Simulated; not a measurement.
# TmB4: one candidate of a structure search, part 2 of 3

Where does this trial cell of TmB4 go when cell and atoms are let free?

DFT PBE, scalar-relativistic, plane waves, PAW; 4f electrons in the core of a trivalent norm-conserving potential.

**3. Rough relaxation on the coarse mesh**

File input.yaml:

```yaml
crystal:
  lattice:
    - [-2.37454479, 2.37454479, 2.37454479]
    - [2.37454479, -2.37454479, 2.37454479]
    - [2.37454479, 2.37454479, -2.37454479]
  atoms:
    - { symbol: Tm, position: [0.0, 0.0, 0.0] }
    - { symbol: B, position: [0.0, 0.0, 0.5] }
    - { symbol: B, position: [0.0, 0.5, 0.0] }
    - { symbol: B, position: [0.5, 0.0, 0.0] }
    - { symbol: B, position: [0.5, 0.5, 0.5] }
basis:
  ecutwfc: 690
kpoints:
  mp_grid: { grid: [6, 6, 6] }
hamiltonian:
  xc: pbe
  pseudopotentials:
    kind: paw
    paw: { Tm: "pseudopotentials/pbe/nc/lanthanide_3plus/Tm.nc.paw" }
scf:
  occupations: { method: gaussian, width: 0.1 }
  lower_state_search: "off"
output:
  forces: true
  stress: true
  eigenvalues: true
relax:
  adjacent_minimum: "off"
  f_tol: 0.04
  max_steps: 70
  cell: { stress_tol: 0.4 }
```

Run with:

```console
> dft run input.yaml --threads 1 --pin off --max-ram 2560MiB --backend cpu --events-out ev --progress --plain --runs-dir out
```

The log of the run:

```text
Warning: RAYON_NUM_THREADS=1 ignored (pool sized by the plan → 1); use --threads N
Tm: read from a norm-conserving record beside PAW files; such a site has no one-centre terms, and under a hybrid no exact exchange with its core (scaled_semilocal), whatever hamiltonian.pseudopotentials.frozen_core_exchange says
Engine: dft, aarch64-unknown-linux-gnu
Pseudopotentials: kind: paw
Pseudopotential: Tm, nc, valence charge 11, recommended cutoff 680.284656 eV (normal), <dir>
Pseudopotential: B, paw, valence charge 3, recommended cutoff 420 eV (normal), B.paw
Functional definition: PBE
  parameter kappa = 0.804
  parameter beta = 0.06672455060314922
  exchange = pbe_x(kappa = kappa, mu = beta*pi^2/3)
  correlation = pbe_c(beta = beta)
Crystal: 5 atoms, lattice volume = 53.555 Å³
Basis set: ecut = 690 eV, 2171 PW (Γ), exchange–correlation on 72×72×72 points (8 copies of the dense FFT grid, shifted against one another)
Bands: 17, of which v1, the nominal top of the filled ones, is band 12 counted from 1 (11 counted from 0)
Symmetry: 48 space group operations
Space group: Im-3m (ITA 229), of the structure as read, at distance tolerance 3.8e-5 Å
k-points: 16 of 216
Non-local potential: Tm, projectors of the file, l = 0: 2, l = 1: 2, l = 2: 2, l = 3: 1
Non-local potential: B, projectors of the file, l = 0: 2, l = 1: 2, l = 2: 1
PAW form: soft (Blöchl's): semilocal exchange-correlation on the pseudo side does not see the compensation charge
PAW one-centre angular grid: B, 110 points (default); XC on 64 Gauss nodes
Initial density: superposition of atomic densities (chi_scale 0.1, normalization cell, long waves kept (reshape's long-wave potential 0.00 eV rms))
Initial wavefunctions: pseudopotential atomic-orbital guess
Functional: x = pbe(κ = 0.804, μ = 0.2195149727645171), c = pbe(β = 0.06672455060314922)
SCF iter   1: F=—  HF=-1858.431058 eV  |F-HF|=—  |Δ(HF+E_count)|=         —  Δρ=7.16e-2  dr2=5.21e0  ethr=3.10e-3  ⟨swp⟩=5.8  Hψ=1389  notcnv=0
preconditioner: auto → Kerker (q_TF=auto, 2.370 Å⁻¹)  [metal: Δε(μ)=0.097 eV  Ē_g=7.022 eV  σ=0.100 eV  W_gap=0.46  n_scr=12 (ndim 8)  ℏωp=19.7 eV  f_vac=0.000  D(μ)=2.81/eV (n_scr^D=18)]
SCF iter   2: F=—  HF=-1857.202420 eV  |F-HF|=—  |Δ(HF+E_count)|=    1.23e0  Δρ=3.96e-2  dr2=1.63e0  ethr=3.10e-3  ⟨swp⟩=2.1  Hψ=579  notcnv=0  defer=13
SCF iter   3: F=—  HF=-1856.656962 eV  |F-HF|=—  |Δ(HF+E_count)|=   5.45e-1  Δρ=7.31e-3  dr2=3.36e-2  ethr=3.10e-3  ⟨swp⟩=2.1  Hψ=457  notcnv=0  defer=13
SCF iter   4: F=—  HF=-1856.658490 eV  |F-HF|=—  |Δ(HF+E_count)|=   1.53e-3  Δρ=1.60e-3  dr2=1.34e-3  ethr=1.46e-4  ⟨swp⟩=2.1  Hψ=487  notcnv=0  defer=10
SCF iter   5: F=—  HF=-1856.659418 eV  |F-HF|=—  |Δ(HF+E_count)|=   9.28e-4  Δρ=2.32e-4  dr2=1.55e-5  ethr=5.84e-6  ⟨swp⟩=2.1  Hψ=375  notcnv=0  defer=10
SCF iter   6: F=—  HF=-1856.659456 eV  |F-HF|=—  |Δ(HF+E_count)|=   3.81e-5  Δρ=2.74e-5  dr2=2.22e-7  ethr=6.76e-8  ⟨swp⟩=2.1  Hψ=403  notcnv=0  defer=10
SCF iter   7: F=-1856.659457 eV  HF=-1856.659457 eV  |F-HF|=6.95e-9  |Δ(HF+E_count)|=   6.82e-7  Δρ=3.63e-6  dr2=3.91e-9  ethr=4.35e-10  ⟨swp⟩=8.8  Hψ=1382  notcnv=0
SCF 1 converged in 7 iterations: F = -1856.659457 eV  dr2 = 3.91e-9
relax step   1: F+E_penalty+E_count = -1856.65945668 eV  Δ(F+E_penalty+E_count) = +0.000e0 eV  max|allowed force component| = 2.919e-30 eV/Å  Δτ_max = 0.0000 Å  P = +41.898 GPa  Ω = 53.555 Å³  (7 SCF iters, dr2 threshold 1.00e-7 eV, accepted)
Crystal: 5 atoms, lattice volume = 61.776 Å³
Basis set: ecut = 690 eV, 2491 PW (Γ), exchange–correlation on 72×72×72 points (8 copies of the dense FFT grid, shifted against one another)
Initial density: handed on by an earlier stage of this run
Initial wavefunctions: those handed on with the density
iter 1 solved again at ethr=5.96e-4 eV; its pass at ethr=3.10e-3 eV (dr2=1.37e-1 eV) is discarded
SCF iter   1: F=—  HF=-1858.269838 eV  |F-HF|=—  |Δ(HF+E_count)|=         —  Δρ=1.13e-2  dr2=1.37e-1  ethr=5.96e-4  ⟨swp⟩=1.0  Hψ=1897  notcnv=0
preconditioner: auto → Kerker (q_TF=auto, 2.314 Å⁻¹)  [metal: Δε(μ)=0.025 eV  Ē_g=6.356 eV  σ=0.100 eV  W_gap=0.14  n_scr=12 (ndim 8)  ℏωp=18.3 eV  f_vac=0.000  D(μ)=3.20/eV (n_scr^D=18)]
SCF iter   2: F=—  HF=-1858.244835 eV  |F-HF|=—  |Δ(HF+E_count)|=   2.50e-2  Δρ=7.08e-3  dr2=5.71e-2  ethr=5.95e-4  ⟨swp⟩=1.0  Hψ=272  notcnv=0
SCF iter   3: F=—  HF=-1858.232457 eV  |F-HF|=—  |Δ(HF+E_count)|=   1.24e-2  Δρ=1.55e-3  dr2=1.44e-3  ethr=2.48e-4  ⟨swp⟩=2.6  Hψ=393  notcnv=0
SCF iter   4: F=—  HF=-1858.233617 eV  |F-HF|=—  |Δ(HF+E_count)|=   1.16e-3  Δρ=1.79e-4  dr2=1.79e-5  ethr=6.24e-6  ⟨swp⟩=2.0  Hψ=382  notcnv=0
SCF iter   5: F=—  HF=-1858.233641 eV  |F-HF|=—  |Δ(HF+E_count)|=   2.39e-5  Δρ=4.87e-5  dr2=9.59e-7  ethr=7.77e-8  ⟨swp⟩=2.0  Hψ=385  notcnv=0
SCF iter   6: F=-1858.233644 eV  HF=-1858.233644 eV  |F-HF|=5.78e-8  |Δ(HF+E_count)|=   2.86e-6  Δρ=7.75e-6  dr2=2.77e-8  ethr=2.17e-9  ⟨swp⟩=5.9  Hψ=1255  notcnv=0
SCF 2 converged in 6 iterations: F = -1858.233644 eV  dr2 = 2.77e-8
relax step   2: F+E_penalty+E_count = -1858.23364400 eV  Δ(F+E_penalty+E_count) = -1.574e0 eV  max|allowed force component| = 2.117e-30 eV/Å  Δτ_max = 0.0000 Å  P = +20.888 GPa  Ω = 61.776 Å³  energy of the carried Pulay correction = -8.688e-3 eV  (6 SCF iters, dr2 threshold 5.00e-7 eV, accepted)
Crystal: 5 atoms, lattice volume = 70.797 Å³
Basis set: ecut = 690 eV, 2899 PW (Γ), exchange–correlation on 72×72×72 points (8 copies of the dense FFT grid, shifted against one another)
iter 1 solved again at ethr=5.92e-4 eV; its pass at ethr=3.10e-3 eV (dr2=1.36e-1 eV) is discarded
SCF iter   1: F=—  HF=-1859.027086 eV  |F-HF|=—  |Δ(HF+E_count)|=         —  Δρ=9.58e-3  dr2=1.36e-1  ethr=5.92e-4  ⟨swp⟩=1.0  Hψ=1881  notcnv=0
preconditioner: auto → Kerker (q_TF=auto, 2.262 Å⁻¹)  [metal: Δε(μ)=0.041 eV  Ē_g=5.843 eV  σ=0.100 eV  W_gap=0.23  n_scr=12 (ndim 8)  ℏωp=17.1 eV  f_vac=0.000  D(μ)=5.93/eV (n_scr^D=78)]
SCF iter   2: F=—  HF=-1859.002686 eV  |F-HF|=—  |Δ(HF+E_count)|=   2.44e-2  Δρ=5.69e-3  dr2=4.85e-2  ethr=5.91e-4  ⟨swp⟩=1.0  Hψ=272  notcnv=0
SCF iter   3: F=—  HF=-1858.994086 eV  |F-HF|=—  |Δ(HF+E_count)|=   8.60e-3  Δρ=1.54e-3  dr2=1.89e-3  ethr=2.11e-4  ⟨swp⟩=2.4  Hψ=383  notcnv=0
SCF iter   4: F=—  HF=-1858.995544 eV  |F-HF|=—  |Δ(HF+E_count)|=   1.46e-3  Δρ=2.41e-4  dr2=3.99e-5  ethr=8.23e-6  ⟨swp⟩=2.0  Hψ=378  notcnv=0
SCF iter   5: F=—  HF=-1858.995599 eV  |F-HF|=—  |Δ(HF+E_count)|=   5.56e-5  Δρ=5.98e-5  dr2=1.64e-6  ethr=1.74e-7  ⟨swp⟩=2.0  Hψ=386  notcnv=0
SCF iter   6: F=-1858.995605 eV  HF=-1858.995605 eV  |F-HF|=5.28e-8  |Δ(HF+E_count)|=   5.51e-6  Δρ=6.93e-6  dr2=3.02e-8  ethr=2.17e-9  ⟨swp⟩=6.4  Hψ=1292  notcnv=0
SCF 3 converged in 6 iterations: F = -1858.995605 eV  dr2 = 3.02e-8
relax step   3: F+E_penalty+E_count = -1858.99560487 eV  Δ(F+E_penalty+E_count) = -7.620e-1 eV  max|allowed force component| = 1.349e-30 eV/Å  Δτ_max = 0.0000 Å  P = +7.899 GPa  Ω = 70.797 Å³  energy of the carried Pulay correction = -1.691e-2 eV  (6 SCF iters, dr2 threshold 5.00e-7 eV, accepted)
Crystal: 5 atoms, lattice volume = 77.678 Å³
Basis set: ecut = 690 eV, 3151 PW (Γ), exchange–correlation on 72×72×72 points (8 copies of the dense FFT grid, shifted against one another)
iter 1 solved again at ethr=3.20e-4 eV; its pass at ethr=3.10e-3 eV (dr2=7.36e-2 eV) is discarded
SCF iter   1: F=—  HF=-1859.184347 eV  |F-HF|=—  |Δ(HF+E_count)|=         —  Δρ=6.24e-3  dr2=7.46e-2  ethr=3.20e-4  ⟨swp⟩=1.0  Hψ=1789  notcnv=0
preconditioner: auto → Kerker (q_TF=auto, 2.227 Å⁻¹)  [metal: Δε(μ)=0.069 eV  Ē_g=5.540 eV  σ=0.100 eV  W_gap=0.34  n_scr=12 (ndim 8)  ℏωp=16.3 eV  f_vac=0.000  D(μ)=5.71/eV (n_scr^D=54)]
SCF iter   2: F=—  HF=-1859.169711 eV  |F-HF|=—  |Δ(HF+E_count)|=   1.46e-2  Δρ=3.57e-3  dr2=2.57e-2  ethr=3.20e-4  ⟨swp⟩=1.0  Hψ=272  notcnv=0
SCF iter   3: F=—  HF=-1859.163383 eV  |F-HF|=—  |Δ(HF+E_count)|=   6.33e-3  Δρ=9.86e-4  dr2=9.39e-4  ethr=1.12e-4  ⟨swp⟩=2.3  Hψ=381  notcnv=0
SCF iter   4: F=—  HF=-1859.164026 eV  |F-HF|=—  |Δ(HF+E_count)|=   6.43e-4  Δρ=2.00e-4  dr2=4.22e-5  ethr=4.08e-6  ⟨swp⟩=2.1  Hψ=394  notcnv=0
SCF iter   5: F=—  HF=-1859.164056 eV  |F-HF|=—  |Δ(HF+E_count)|=   2.99e-5  Δρ=5.56e-5  dr2=1.68e-6  ethr=1.84e-7  ⟨swp⟩=2.0  Hψ=394  notcnv=0
SCF iter   6: F=-1859.164061 eV  HF=-1859.164060 eV  |F-HF|=4.43e-8  |Δ(HF+E_count)|=   4.47e-6  Δρ=8.75e-6  dr2=5.89e-8  ethr=2.17e-9  ⟨swp⟩=6.9  Hψ=1331  notcnv=0
SCF 4 converged in 6 iterations: F = -1859.164061 eV  dr2 = 5.89e-8
relax step   4: F+E_penalty+E_count = -1859.16406050 eV  Δ(F+E_penalty+E_count) = -1.685e-1 eV  max|allowed force component| = 2.557e-30 eV/Å  Δτ_max = 0.0000 Å  P = +0.579 GPa  Ω = 77.678 Å³  energy of the carried Pulay correction = -2.244e-2 eV  (6 SCF iters, dr2 threshold 5.00e-7 eV, accepted)
Crystal: 5 atoms, lattice volume = 78.279 Å³
iter 1 solved again at ethr=2.60e-6 eV; its pass at ethr=3.10e-3 eV (dr2=5.98e-4 eV) is discarded
SCF iter   1: F=—  HF=-1859.164944 eV  |F-HF|=—  |Δ(HF+E_count)|=         —  Δρ=5.17e-4  dr2=5.24e-4  ethr=2.60e-6  ⟨swp⟩=2.3  Hψ=1651  notcnv=0
preconditioner: auto → Kerker (q_TF=auto, 2.225 Å⁻¹)  [metal: Δε(μ)=0.055 eV  Ē_g=5.518 eV  σ=0.100 eV  W_gap=0.29  n_scr=12 (ndim 8)  ℏωp=16.3 eV  f_vac=0.000  D(μ)=5.38/eV (n_scr^D=54)]
SCF iter   2: F=—  HF=-1859.164838 eV  |F-HF|=—  |Δ(HF+E_count)|=   1.06e-4  Δρ=2.84e-4  dr2=1.68e-4  ethr=2.28e-6  ⟨swp⟩=1.0  Hψ=272  notcnv=0
SCF iter   3: F=—  HF=-1859.164783 eV  |F-HF|=—  |Δ(HF+E_count)|=   5.50e-5  Δρ=7.89e-5  dr2=7.89e-6  ethr=7.31e-7  ⟨swp⟩=2.4  Hψ=394  notcnv=0
SCF iter   4: F=—  HF=-1859.164786 eV  |F-HF|=—  |Δ(HF+E_count)|=   3.07e-6  Δρ=2.59e-5  dr2=8.40e-7  ethr=3.43e-8  ⟨swp⟩=2.0  Hψ=387  notcnv=0
SCF iter   5: F=-1859.164786 eV  HF=-1859.164786 eV  |F-HF|=6.92e-9  |Δ(HF+E_count)|=   1.08e-7  Δρ=5.76e-6  dr2=3.45e-8  ethr=2.17e-9  ⟨swp⟩=4.5  Hψ=958  notcnv=0
SCF 5 converged in 5 iterations: F = -1859.164786 eV  dr2 = 3.45e-8
relax step   5: F+E_penalty+E_count = -1859.16478620 eV  Δ(F+E_penalty+E_count) = -7.257e-4 eV  max|allowed force component| = 2.800e-30 eV/Å  Δτ_max = 0.0000 Å  P = +0.054 GPa  Ω = 78.279 Å³  energy of the carried Pulay correction = -2.290e-2 eV  (5 SCF iters, dr2 threshold 5.00e-7 eV, accepted)
Basis set: ecut = 690 eV, 3151 PW (Γ), exchange–correlation on 80×80×80 points (8 copies of the dense FFT grid, shifted against one another)
Initial wavefunctions: pseudopotential atomic-orbital guess (no wavefunctions were taken with the density)
iter 1 solved again at ethr=1.90e-6 eV; its pass at ethr=3.10e-3 eV (dr2=4.38e-4 eV) is discarded
SCF iter   1: F=—  HF=-1859.290902 eV  |F-HF|=—  |Δ(HF+E_count)|=         —  Δρ=2.63e-3  dr2=4.37e-4  ethr=1.90e-6  ⟨swp⟩=3.1  Hψ=1834  notcnv=0
preconditioner: auto → Kerker (q_TF=auto, 2.225 Å⁻¹)  [metal: Δε(μ)=0.050 eV  Ē_g=5.518 eV  σ=0.100 eV  W_gap=0.27  n_scr=12 (ndim 8)  ℏωp=16.3 eV  f_vac=0.000  D(μ)=5.35/eV (n_scr^D=54)]
SCF iter   2: F=—  HF=-1859.291489 eV  |F-HF|=—  |Δ(HF+E_count)|=   5.87e-4  Δρ=1.36e-3  dr2=1.13e-4  ethr=1.90e-6  ⟨swp⟩=1.0  Hψ=272  notcnv=0
SCF iter   3: F=—  HF=-1859.291722 eV  |F-HF|=—  |Δ(HF+E_count)|=   2.33e-4  Δρ=2.98e-5  dr2=2.21e-7  ethr=4.93e-7  ⟨swp⟩=2.8  Hψ=463  notcnv=0
SCF iter   4: F=—  HF=-1859.291723 eV  |F-HF|=—  |Δ(HF+E_count)|=   1.60e-6  Δρ=5.18e-6  dr2=4.68e-9  ethr=9.60e-10  ⟨swp⟩=2.0  Hψ=454  notcnv=0
SCF iter   5: F=-1859.291723 eV  HF=-1859.291723 eV  |F-HF|=1.80e-10  |Δ(HF+E_count)|=   7.10e-9  Δρ=6.44e-7  dr2=2.67e-10  ethr=1.39e-11  ⟨swp⟩=4.8  Hψ=1069  notcnv=0
SCF 6 converged in 5 iterations: F = -1859.291723 eV  dr2 = 2.67e-10
relax step   6: F+E_penalty+E_count = -1859.29172315 eV  Δ(F+E_penalty+E_count) = -1.269e-1 eV  max|allowed force component| = 3.806e-30 eV/Å  Δτ_max = 0.0000 Å  P = +1.593 GPa  Ω = 78.279 Å³  stress off target by 1.59e0 GPa  SCF on the basis re-selected at this cell (its energy is not comparable with the rows above)  (5 SCF iters)
basis re-selected at this cell: Δ(F+E_penalty+E_count) = -1.269e-1 eV, ΔP = +1.539 GPa vs the last step (what re-selecting the basis moved, of the pressure what is left beyond the Pulay correction that the steps carried, after the strain that the cell walked since its last selection, with what the two solves' SCF thresholds leave and, on support functions, any second-order correction that the steps lacked; it is no measure of the basis error at this ecutwfc). The dense FFT grid was sized anew with the basis: this SCF ran on 40×40×40 points, the steps before it on 36×36×36, so part of this shift can come from that change (see relax.cell in the input reference). This SCF's stress stands 1.59e0 GPa from its target on what of the cell is left free (relax.cell.stress_tol is 4.00e-1 GPa) and its largest allowed force component is 3.81e-30 eV/Å (relax.f_tol is 4.00e-2 eV/Å): not within both, so this SCF does not close the relaxation
Crystal: 5 atoms, lattice volume = 80.147 Å³
Basis set: ecut = 690 eV, 3319 PW (Γ), exchange–correlation on 80×80×80 points (8 copies of the dense FFT grid, shifted against one another)
iter 1 solved again at ethr=2.20e-5 eV; its pass at ethr=3.10e-3 eV (dr2=5.07e-3 eV) is discarded
SCF iter   1: F=—  HF=-1859.301846 eV  |F-HF|=—  |Δ(HF+E_count)|=         —  Δρ=1.53e-3  dr2=4.80e-3  ethr=2.20e-5  ⟨swp⟩=2.4  Hψ=1730  notcnv=0
preconditioner: auto → Kerker (q_TF=auto, 2.216 Å⁻¹)  [metal: Δε(μ)=0.086 eV  Ē_g=5.448 eV  σ=0.100 eV  W_gap=0.44  n_scr=12 (ndim 8)  ℏωp=16.1 eV  f_vac=0.000  D(μ)=5.67/eV (n_scr^D=54)]
SCF iter   2: F=—  HF=-1859.300878 eV  |F-HF|=—  |Δ(HF+E_count)|=   9.67e-4  Δρ=8.60e-4  dr2=1.60e-3  ethr=2.09e-5  ⟨swp⟩=1.0  Hψ=272  notcnv=0
SCF iter   3: F=—  HF=-1859.300431 eV  |F-HF|=—  |Δ(HF+E_count)|=   4.48e-4  Δρ=2.34e-4  dr2=6.24e-5  ethr=6.94e-6  ⟨swp⟩=2.3  Hψ=382  notcnv=0
SCF iter   4: F=—  HF=-1859.300467 eV  |F-HF|=—  |Δ(HF+E_count)|=   3.62e-5  Δρ=6.32e-5  dr2=5.16e-6  ethr=2.71e-7  ⟨swp⟩=2.1  Hψ=392  notcnv=0
SCF iter   5: F=-1859.300469 eV  HF=-1859.300469 eV  |F-HF|=2.21e-7  |Δ(HF+E_count)|=   1.67e-6  Δρ=1.61e-5  dr2=1.88e-7  ethr=2.17e-9  ⟨swp⟩=3.1  Hψ=1086  notcnv=0
SCF 7 converged in 5 iterations: F = -1859.300469 eV  dr2 = 1.88e-7
relax step   7: F+E_penalty+E_count = -1859.30046895 eV  Δ(F+E_penalty+E_count) = -8.746e-3 eV  max|allowed force component| = 2.584e-30 eV/Å  Δτ_max = 0.0000 Å  P = +0.227 GPa  Ω = 80.147 Å³  energy of the carried Pulay correction = -1.680e-3 eV  (5 SCF iters, dr2 threshold 5.00e-7 eV, accepted)
Basis set: ecut = 690 eV, 3319 PW (Γ), exchange–correlation on 90×90×90 points (8 copies of the dense FFT grid, shifted against one another)
iter 1 solved again at ethr=8.78e-8 eV; its pass at ethr=3.10e-3 eV (dr2=2.02e-5 eV) is discarded
SCF iter   1: F=—  HF=-1859.302165 eV  |F-HF|=—  |Δ(HF+E_count)|=         —  Δρ=7.73e-5  dr2=4.69e-7  ethr=8.78e-8  ⟨swp⟩=3.0  Hψ=2000  notcnv=0
preconditioner: auto → Kerker (q_TF=auto, 2.216 Å⁻¹)  [metal: Δε(μ)=0.084 eV  Ē_g=5.448 eV  σ=0.100 eV  W_gap=0.43  n_scr=12 (ndim 8)  ℏωp=16.1 eV  f_vac=0.000  D(μ)=5.59/eV (n_scr^D=54)]
SCF iter   2: F=—  HF=-1859.302204 eV  |F-HF|=—  |Δ(HF+E_count)|=   3.92e-5  Δρ=4.04e-5  dr2=1.41e-7  ethr=2.04e-9  ⟨swp⟩=2.5  Hψ=419  notcnv=0
SCF iter   3: F=—  HF=-1859.302205 eV  |F-HF|=—  |Δ(HF+E_count)|=   4.81e-7  Δρ=2.61e-6  dr2=5.74e-9  ethr=6.14e-10  ⟨swp⟩=2.1  Hψ=445  notcnv=0
SCF iter   4: F=-1859.302205 eV  HF=-1859.302205 eV  |F-HF|=8.29e-10  |Δ(HF+E_count)|=   1.34e-8  Δρ=7.62e-7  dr2=6.04e-10  ethr=1.39e-11  ⟨swp⟩=5.6  Hψ=1112  notcnv=0
SCF 8 converged in 4 iterations: F = -1859.302205 eV  dr2 = 6.04e-10
relax step   8: F+E_penalty+E_count = -1859.30220459 eV  Δ(F+E_penalty+E_count) = -1.736e-3 eV  max|allowed force component| = 2.498e-30 eV/Å  Δτ_max = 0.0000 Å  P = +0.230 GPa  Ω = 80.147 Å³  stress off target by 2.30e-1 GPa  SCF on the basis re-selected at this cell (its energy is not comparable with the rows above)  (4 SCF iters)
basis re-selected at this cell: Δ(F+E_penalty+E_count) = -1.736e-3 eV, ΔP = +0.003 GPa vs the last step (what re-selecting the basis moved, of the pressure what is left beyond the Pulay correction that the steps carried, after the strain that the cell walked since its last selection, with what the two solves' SCF thresholds leave and, on support functions, any second-order correction that the steps lacked; it is no measure of the basis error at this ecutwfc). The dense FFT grid was sized anew with the basis: this SCF ran on 45×45×45 points, the steps before it on 40×40×40, so part of this shift can come from that change (see relax.cell in the input reference). This SCF's stress stands 2.30e-1 GPa from its target on what of the cell is left free (relax.cell.stress_tol is 4.00e-1 GPa) and its largest allowed force component is 2.50e-30 eV/Å (relax.f_tol is 4.00e-2 eV/Å): within both
SCF converged after 4 iterations
Free energy (F): -1859.302205 eV
Harris-Foulkes:  -1859.302205 eV  (|F-HF|=8.29e-10)
Internal energy: -1859.274278 eV  (E = F + TS)
E sigma→0 (E₀):  -1859.288241 eV
Entropy (-TS):   -0.027926 eV (-5.585 meV/atom)
Fermi energy:    5.181837 eV
--- Per-component energies (eV) ---
  E_band       = -163.910468
  E_kinetic    = 471.559410
  E_local      = -940.488530  (includes V_loc(G=0)·N_el)
  E_nonlocal   = 40.542534
  E_hartree    = 311.232032
  E_xc         = -434.035387
  E_vxc        = -348.145451  (∫ρ·V_xc dr)
  E_paw        = -313.383584  (= ΣΔE_a)
  E_vpaw       = -9.842868  (= ΣTr[D̂ρ^β])
  E_aug_tail   = -0.000001  (compensation charges beyond the density's cutoff)
  E_ewald      = -994.700751
  E_smearing   = -0.027926  (= −TS)
  E_closure    = 0.000000  (closes the sum)
  Σ components = -1859.302205   (vs F -1859.302205, Δ=0.00e0)
--- Forces (eV/Å), atoms counted from 1 ---
  atom   1  Tm    -0.00000000     0.00000000     0.00000000
  atom   2  B      0.00000000     0.00000000    -0.00000000
  atom   3  B      0.00000000    -0.00000000    -0.00000000
  atom   4  B      0.00000000    -0.00000000    -0.00000000
  atom   5  B      0.00000000     0.00000000     0.00000000
  max |Σ_I F_I| component: 1.97e-30 eV/Å
--- Stress (GPa, compression-positive) ---
        0.230230      -0.000000      -0.000000
       -0.000000       0.230230       0.000000
       -0.000000      -0.000000       0.230230
  P = ⅓ Tr σ = 0.2302 GPa (2.302 kbar)
--- Band table (eV; the first three rows and the last of 16) ---
  k-point 0: bands = ["-44.3008", "-17.5801", "-17.5801", "-17.5801", "-3.4999", "1.3032", "1.3032", "1.3032", "4.6928", "4.6928", "4.6928", "5.5406", "5.5406", "5.5406", "8.5458", "8.5458", "10.3166"]
  k-point 1: bands = ["-44.3008", "-17.5862", "-17.5816", "-17.5793", "-3.2180", "0.9651", "1.0287", "1.4748", "4.6019", "4.6519", "4.9539", "5.3562", "5.4441", "5.5299", "8.4277", "8.9592", "10.0209"]
  k-point 2: bands = ["-44.3008", "-17.5982", "-17.5848", "-17.5776", "-2.4437", "0.1121", "0.6212", "1.9019", "3.6145", "4.5973", "5.0649", "5.0839", "5.5721", "6.8776", "7.7074", "8.0863", "9.3234"]
  k-point 15: bands = ["-44.3009", "-17.5944", "-17.5944", "-17.5944", "0.3875", "0.3875", "0.3875", "1.8384", "1.8384", "2.0886", "3.9756", "3.9756", "3.9756", "5.4085", "9.8989", "9.8989", "9.8989"]
--- Relaxed structure (6 steps of the walk, 6 accepted, 2 SCFs on fresh bases) ---
  F+E_penalty+E_count = -1859.30220459 eV   max|allowed force component| = 2.498e-30 eV/Å   (the final SCF, on the basis selected at the relaxed cell)
  cell:  # Å, volume = 80.1474 Å³
    - [-2.7160842622730086, 2.7160842622730086, 2.7160842622730086]
    - [2.7160842622730086, -2.7160842622730086, 2.7160842622730086]
    - [2.7160842622730086, 2.7160842622730086, -2.7160842622730086]
  atoms:
    - { symbol: Tm, position: [-1.2673020743924127e-36, -1.4109296428242523e-35, -1.4362756843120666e-35] }
    - { symbol: B, position: [0.0, 0.0, 0.5] }
    - { symbol: B, position: [0.0, 0.5, 0.0] }
    - { symbol: B, position: [0.5, 0.0, 0.0] }
    - { symbol: B, position: [0.5, 0.5, 0.5] }
```

Run time: 19 s. Hardware: 1 thread of Arm Neoverse V1, shared host; peak memory 0.33 GiB.

Relaxation path:

| step | energy from step 1 (eV/cell) | largest force component (eV/Å) | pressure (GPa) | volume (Å³) |
| --- | --- | --- | --- | --- |
| 1 | 0.0000 | 0.0000 | 41.90 | 53.56 |
| 2 | -1.5742 | 0.0000 | 20.89 | 61.78 |
| 3 | -2.3361 | 0.0000 | 7.90 | 70.80 |
| 4 | -2.5046 | 0.0000 | 0.58 | 77.68 |
| 5 | -2.5053 | 0.0000 | 0.05 | 78.28 |
| 6 | -2.6323 | 0.0000 | 1.59 | 78.28 |
| 7 | -2.6410 | 0.0000 | 0.23 | 80.15 |
| 8 | -2.6427 | 0.0000 | 0.23 | 80.15 |

Step 1 is the start. Steps 6, 8 each repeat the geometry before them on a plane-wave basis chosen anew, so the energy can jump there without any move.

Lengths and angles in the start's conventional setting:

|  | before | after | change |
| --- | --- | --- | --- |
| a (Å) | 4.749 | 5.432 | +14.4 % |
| b (Å) | 4.749 | 5.432 | +14.4 % |
| c (Å) | 4.749 | 5.432 | +14.4 % |
| volume (Å³/atom) | 10.71 | 16.03 | +49.7 % |
| shortest distance (Å) | 2.056 | 2.352 | +14.4 % |
| space group (0.01 Å) | Im-3m | Im-3m | same |

The run keeps the 48 symmetry operations of the start, so it could not have lowered the symmetry.

[end of part 2 of 3]
